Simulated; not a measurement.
# Br2H4N2Si: single points with varied inputs

How do the results and run time of Br2H4N2Si respond when the settings are drawn wide?

Computed with an electronic-structure code, Gaussian basis. Level: the settings change from run to run.

## Step 1: The geometry

The structure was relaxed beforehand with PBE0-D4 in a triple-zeta def2 set.

9 atoms, charge 0, spin multiplicity 1.

Atoms are counted from 1 here; the program's logs count them from 0.

Bond lengths: N1–Si2 1.690 Å, N1–H6 1.008 Å, N1–H7 1.007 Å, Si2–N3 1.690 Å, Si2–Br4 2.227 Å, Si2–Br5 2.227 Å, N3–H8 1.008 Å, N3–H9 1.007 Å. Angles: Si2–N1–H6 119.6°, Si2–N1–H7 120.3°, H6–N1–H7 112.5°, N1–Si2–N3 108.8°, N1–Si2–Br4 104.5°, N1–Si2–Br5 116.7°, N3–Si2–Br4 116.7°, N3–Si2–Br5 104.5°, Br4–Si2–Br5 106.1°, Si2–N3–H8 119.6°, Si2–N3–H9 120.3°, H8–N3–H9 112.5°.

## Step 2: PBE0/ANO-RCC-VTZP

Set apart from the defaults: multiplicity 3, D3(BJ) dispersion, relativity set to scalar.

in.yaml

```yaml
crystal:
  periodic: [false, false, false]
  atoms:
    - {symbol: N, position_ang: [-0.011132, 1.374819, -0.536703]}
    - {symbol: Si, position_ang: [0.313965, -0.248375, -0.195051]}
    - {symbol: N, position_ang: [-0.737897, -0.770691, 1.020666]}
    - {symbol: Br, position_ang: [2.490239, -0.293298, 0.276139]}
    - {symbol: Br, position_ang: [0.012016, -1.701566, -1.855577]}
    - {symbol: H, position_ang: [-0.948243, 1.654042, -0.780921]}
    - {symbol: H, position_ang: [0.689220, 1.952638, -0.971123]}
    - {symbol: H, position_ang: [-0.785019, -0.262783, 1.889926]}
    - {symbol: H, position_ang: [-0.934649, -1.751086, 1.135544]}
basis:
  gaussian: {orbitals: ANO-RCC-VTZP}
magnetization: {spin_polarized: true, initial_magnetization: 2}
hamiltonian: {xc: {name: PBE0}, dispersion: d3bj, pseudopotentials: {relativity: scalar}}
output: {forces: true}
```

On the command line:

```bash
> dft run in.yaml --threads 4 --pin off --events-out ev --progress --plain --max-ram 11315MiB
```

Log, cut to the lines that bear on the results:

```text
Functional definition: PBE0
  name "PBE0"
  cite "Adamo & Barone, J. Chem. Phys. 110, 6158 (1999) doi:10.1063/1.478522"
  cite "Perdew, Burke & Ernzerhof, Phys. Rev. Lett. 77, 3865 (1996) doi:10.1103/PhysRevLett.77.3865"
  parent pbe
[...]
2025 factors; their error is unknown
[...]
mean field -152760.26015041 eV, -5613.8360159043 hartree, gradient 9.9e-6 eV, S^2 2.007162; 9 other end points of the search recorded, 0 dependent functions left out
[...]
reference -152760.26019788 eV, -5613.8360176488 hartree; 52, 50 occupied and 184, 186 virtual orbitals, 2025 factors
Total energy: -152760.52023726 eV, -5613.8455739197 hartree
Relativity: scalar
Atom 0 at    -0.011132     1.374819    -0.536703 Å, force    -0.407272     0.694214    -0.147390 eV/Å
Atom 1 at     0.313965    -0.248375    -0.195051 Å, force    -0.116889     0.092439     0.075110 eV/Å
Atom 2 at    -0.737897    -0.770691     1.020666 Å, force    -0.442697    -0.013052     0.686727 eV/Å
Atom 3 at     2.490239    -0.293298     0.276139 Å, force     2.326307     0.163458     0.803856 eV/Å
Atom 4 at     0.012016    -1.701566    -1.855577 Å, force    -0.675130    -1.484076    -1.852212 eV/Å
Atom 5 at    -0.948243     1.654042    -0.780921 Å, force    -0.363432     0.325113     0.041989 eV/Å
Atom 6 at     0.689220     1.952638    -0.971123 Å, force     0.099779     0.165638     0.025855 eV/Å
Atom 7 at    -0.785019    -0.262783     1.889926 Å, force    -0.272945     0.183364     0.361632 eV/Å
Atom 8 at    -0.934649    -1.751086     1.135544 Å, force    -0.147721    -0.127097     0.004432 eV/Å
Dipole moment:    -0.226049     0.180790     0.143606 e Å
```

It took 2 min on 4 threads of Arm Neoverse V1, shared host; peak memory 2.3 GiB.

Largest force 2.468 eV/Å, dipole 1.55 D, ⟨S²⟩ 2.007.

## Step 3: B3LYP/def2-TZVPD

This run has a grid of angular degree 23, a point charge of 1.00 e beside it, D4 dispersion, high accuracy.

in.yaml: that of step 2 with these lines changed.

```diff
@@ -13,5 +13,5 @@
 basis:
-  gaussian: {orbitals: ANO-RCC-VTZP}
-magnetization: {spin_polarized: true, initial_magnetization: 2}
-hamiltonian: {xc: {name: PBE0}, dispersion: d3bj, pseudopotentials: {relativity: scalar}}
+  gaussian: {orbitals: def2-TZVPD, final_grid: {core_spheres: 8, valence_spheres: 7, degree: 23}, point_charges: [{charge: 1.00, position_ang: [7.337, 0.757, 0.390]}]}
+hamiltonian: {xc: {name: B3LYP}, dispersion: d4}
+accuracy: high
 output: {forces: true}
```

Launched as before.

Log, cut to the lines that bear on the results:

```text
Functional definition: B3LYP
  name "B3LYP"
  cite "Stephens, Devlin, Chabalowski & Frisch, J. Phys. Chem. 98, 11623 (1994) doi:10.1021/j100096a001"
  cite "Becke, Phys. Rev. A 38, 3098 (1988) doi:10.1103/PhysRevA.38.3098"
  cite "Lee, Yang & Parr, Phys. Rev. B 37, 785 (1988) doi:10.1103/PhysRevB.37.785"
  cite "Vosko, Wilk & Nusair, Can. J. Phys. 58, 1200 (1980) doi:10.1139/p80-159"
[...]
4132 factors; integrals over basis functions are off by at most 6.6e-9 eV
[...]
mean field -151024.17992084 eV, -5550.0362442249 hartree, gradient 6.9e-8 eV, S^2 0.000000; 0 other end points of the search recorded, 0 dependent functions left out
[...]
reference -151024.17996846 eV, -5550.0362459749 hartree; 51, 51 occupied and 216, 216 virtual orbitals, 4132 factors
Total energy: -151024.67572567 eV, -5550.0544647164 hartree
Atom 0 at    -0.011132     1.374819    -0.536703 Å, force     0.205521     0.000774     0.032144 eV/Å
Atom 1 at     0.313965    -0.248375    -0.195051 Å, force    -0.862185    -0.045257    -0.184185 eV/Å
Atom 2 at    -0.737897    -0.770691     1.020666 Å, force     0.238324     0.032224     0.004807 eV/Å
Atom 3 at     2.490239    -0.293298     0.276139 Å, force     0.684586     0.016786     0.168842 eV/Å
Atom 4 at     0.012016    -1.701566    -1.855577 Å, force     0.071442    -0.058253    -0.081840 eV/Å
Atom 5 at    -0.948243     1.654042    -0.780921 Å, force    -0.059289     0.039363    -0.001598 eV/Å
Atom 6 at     0.689220     1.952638    -0.971123 Å, force    -0.046478     0.080586    -0.041458 eV/Å
Atom 7 at    -0.785019    -0.262783     1.889926 Å, force    -0.083600     0.017083     0.072935 eV/Å
Atom 8 at    -0.934649    -1.751086     1.135544 Å, force    -0.065879    -0.058038     0.037728 eV/Å
Dipole moment:    -0.687689     0.209267     0.165158 e Å
```

Wall time 26 s (4 threads of Arm Neoverse V1, shared host); peak memory 2.2 GiB.

Largest force 0.883 eV/Å, dipole 3.54 D.

## Step 4: B3LYP5/def2-TZVPP

This run has atoms shaken by 0.08 Å.

in.yaml

```yaml
crystal:
  periodic: [false, false, false]
  atoms:
    - {symbol: N, position_ang: [-0.046730, 1.381014, -0.540438]}
    - {symbol: Si, position_ang: [0.343757, -0.173252, -0.075508]}
    - {symbol: N, position_ang: [-0.830055, -0.569505, 1.072265]}
    - {symbol: Br, position_ang: [2.359327, -0.203683, 0.333481]}
    - {symbol: Br, position_ang: [0.016573, -1.681466, -1.796487]}
    - {symbol: H, position_ang: [-0.822523, 1.532313, -0.746431]}
    - {symbol: H, position_ang: [0.696896, 2.042916, -0.922336]}
    - {symbol: H, position_ang: [-0.785496, -0.249497, 1.907431]}
    - {symbol: H, position_ang: [-1.019951, -1.774258, 1.152109]}
basis:
  gaussian: {orbitals: def2-TZVPP}
hamiltonian: {xc: {name: B3LYP5}}
output: {forces: true}
```

Same command.

Log, cut to the lines that bear on the results:

```text
Functional definition: B3LYP5
  name "B3LYP5"
  cite "Stephens, Devlin, Chabalowski & Frisch, J. Phys. Chem. 98, 11623 (1994) doi:10.1021/j100096a001"
  cite "Becke, Phys. Rev. A 38, 3098 (1988) doi:10.1103/PhysRevA.38.3098"
  cite "Lee, Yang & Parr, Phys. Rev. B 37, 785 (1988) doi:10.1103/PhysRevB.37.785"
  cite "Vosko, Wilk & Nusair, Can. J. Phys. 58, 1200 (1980) doi:10.1139/p80-159"
[...]
1663 factors; their error is unknown
[...]
mean field -151010.35587759 eV, -5549.5282200059 hartree, gradient 5.1e-5 eV, S^2 0.000000; 0 other end points of the search recorded, 0 dependent functions left out
[...]
reference -151010.35613908 eV, -5549.5282296156 hartree; 51, 51 occupied and 205, 205 virtual orbitals, 1663 factors
Total energy: -151010.35613908 eV, -5549.5282296156 hartree
Atom 0 at    -0.046730     1.381014    -0.540438 Å, force    17.190797    -1.090737     3.191530 eV/Å
Atom 1 at     0.343757    -0.173252    -0.075508 Å, force    -2.915862    -0.568871    -1.505596 eV/Å
Atom 2 at    -0.830055    -0.569505     1.072265 Å, force    -1.264323    -8.191575    -6.155177 eV/Å
Atom 3 at     2.359327    -0.203683     0.333481 Å, force     3.458870    -0.153790     0.913552 eV/Å
Atom 4 at     0.016573    -1.681466    -1.796487 Å, force     0.004977     0.169384     0.398978 eV/Å
Atom 5 at    -0.822523     1.532313    -0.746431 Å, force   -15.616838     3.592863    -4.274803 eV/Å
Atom 6 at     0.696896     2.042916    -0.922336 Å, force    -1.834274    -1.378790     0.707006 eV/Å
Atom 7 at    -0.785496    -0.249497     1.907431 Å, force     0.272771     2.788630     7.011240 eV/Å
Atom 8 at    -1.019951    -1.774258     1.152109 Å, force     0.703883     4.832887    -0.286729 eV/Å
Dipole moment:    -0.041774     0.301769     0.379190 e Å
```

It took 8.5 s on 4 threads of Arm Neoverse V1, shared host; peak memory 1 GiB.

Largest force 17.519 eV/Å, dipole 2.34 D.

## Step 5: PBE0-DH/def2-mTZVP

Set apart from the defaults: a point charge of 1.00 e beside it, high accuracy.

in.yaml

```yaml
crystal:
  periodic: [false, false, false]
  atoms:
    - {symbol: N, position_ang: [-0.011132, 1.374819, -0.536703]}
    - {symbol: Si, position_ang: [0.313965, -0.248375, -0.195051]}
    - {symbol: N, position_ang: [-0.737897, -0.770691, 1.020666]}
    - {symbol: Br, position_ang: [2.490239, -0.293298, 0.276139]}
    - {symbol: Br, position_ang: [0.012016, -1.701566, -1.855577]}
    - {symbol: H, position_ang: [-0.948243, 1.654042, -0.780921]}
    - {symbol: H, position_ang: [0.689220, 1.952638, -0.971123]}
    - {symbol: H, position_ang: [-0.785019, -0.262783, 1.889926]}
    - {symbol: H, position_ang: [-0.934649, -1.751086, 1.135544]}
basis:
  gaussian: {orbitals: def2-mTZVP, point_charges: [{charge: 1.00, position_ang: [5.422, -0.862, 0.623]}]}
hamiltonian: {xc: {name: PBE0-DH}}
accuracy: high
```

Same command.

Log, cut to the lines that bear on the results:

```text
Functional definition: PBE0-DH
  name "PBE0-DH"
  cite "Brémond & Adamo, J. Chem. Phys. 135, 024106 (2011) doi:10.1063/1.3604569"
  cite "Perdew, Burke & Ernzerhof, Phys. Rev. Lett. 77, 3865 (1996) doi:10.1103/PhysRevLett.77.3865"
[...]
2661 factors; integrals over basis functions are off by at most 9.6e-9 eV
[...]
mean field -150989.18665075 eV, -5548.7502652686 hartree, gradient 3.9e-8 eV, S^2 0.000000; 0 other end points of the search recorded, 0 dependent functions left out
25 core orbitals not correlated: weight in the atoms' cores, before any rotation towards them, 1.000 or more for the frozen orbitals, at most 0.000 for the correlated occupied ones
reference -150989.18665249 eV, -5548.7502653324 hartree; 26, 26 occupied and 93, 93 virtual orbitals, 2661 factors
second order -29.20903416 eV of doubles, -0.00000000 eV of singles
Total energy: -150992.83778176 eV, -5548.8844418582 hartree
```

It took 11 s on 4 threads of Arm Neoverse V1, shared host; peak memory 0.75 GiB.

(Continued in part 2 of 2.)
